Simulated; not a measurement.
Crystal: CoMo.

```xyz
2
Lattice="2.6949 0.0000 0.0000 -1.3475 2.3339 0.0000 0.0000 0.0000 4.1836" Properties=species:S:1:pos:R:3 pbc="T T T"
Mo    0.0000    1.5559    0.0000
Co    1.3475    0.7780    2.0918
```

The cell comes from a database or a generator and needn't be the stable form of this composition.

Alike in all runs: program unnamed; functional PBEsol; potentials or basis built-in PAW; cutoff 420 eV (not typed: the program's choice for these potentials); k mesh 11 × 11 × 7; occupations fermi-dirac, width 0.05 eV.

The same cell was started in several ways:

```csv
start,free energy over the lowest (meV/atom),net moment (μB),site or absolute moments (μB),gap
"collinear spin, ferromagnetic start of up to 3.5 μB",0.0,0.51,Mo -0.04; Co +0.59,none (metal or under the smearing width)
"collinear spin, antiferromagnetic start of up to 2 μB",0.0,-0.51,Mo +0.04; Co -0.59,none (metal or under the smearing width)
"collinear spin, random start of up to 1.76 μB",0.0,-0.51,Mo +0.04; Co -0.59,none (metal or under the smearing width)
"collinear spin, ferrimagnetic start of up to 1 μB",0.0,-0.51,Mo +0.04; Co -0.59,none (metal or under the smearing width)
no spin polarisation,2.1,-,-,none (metal or under the smearing width)
"collinear spin, ferromagnetic start of up to 2 μB",0.0,0.51,Mo -0.04; Co +0.59,none (metal or under the smearing width)
```

Allowing spin polarisation gains 2 meV/atom. A still lower state may exist.

Caveats: the starting moments weren't kept (some runs).

Timing: 6 timed runs behind this (PBEsol single point; inputs of 2 atoms) took 1.8 to 16 s of wall time each (median 10 s), on 2 threads of Arm Neoverse V1. Launch command: `dft run input.yaml --threads 2 --pin off --max-ram 5632MiB --backend cpu --events-out ev --progress --plain --runs-dir out`. The hosts were shared, so the times are rough. The program was a development build.
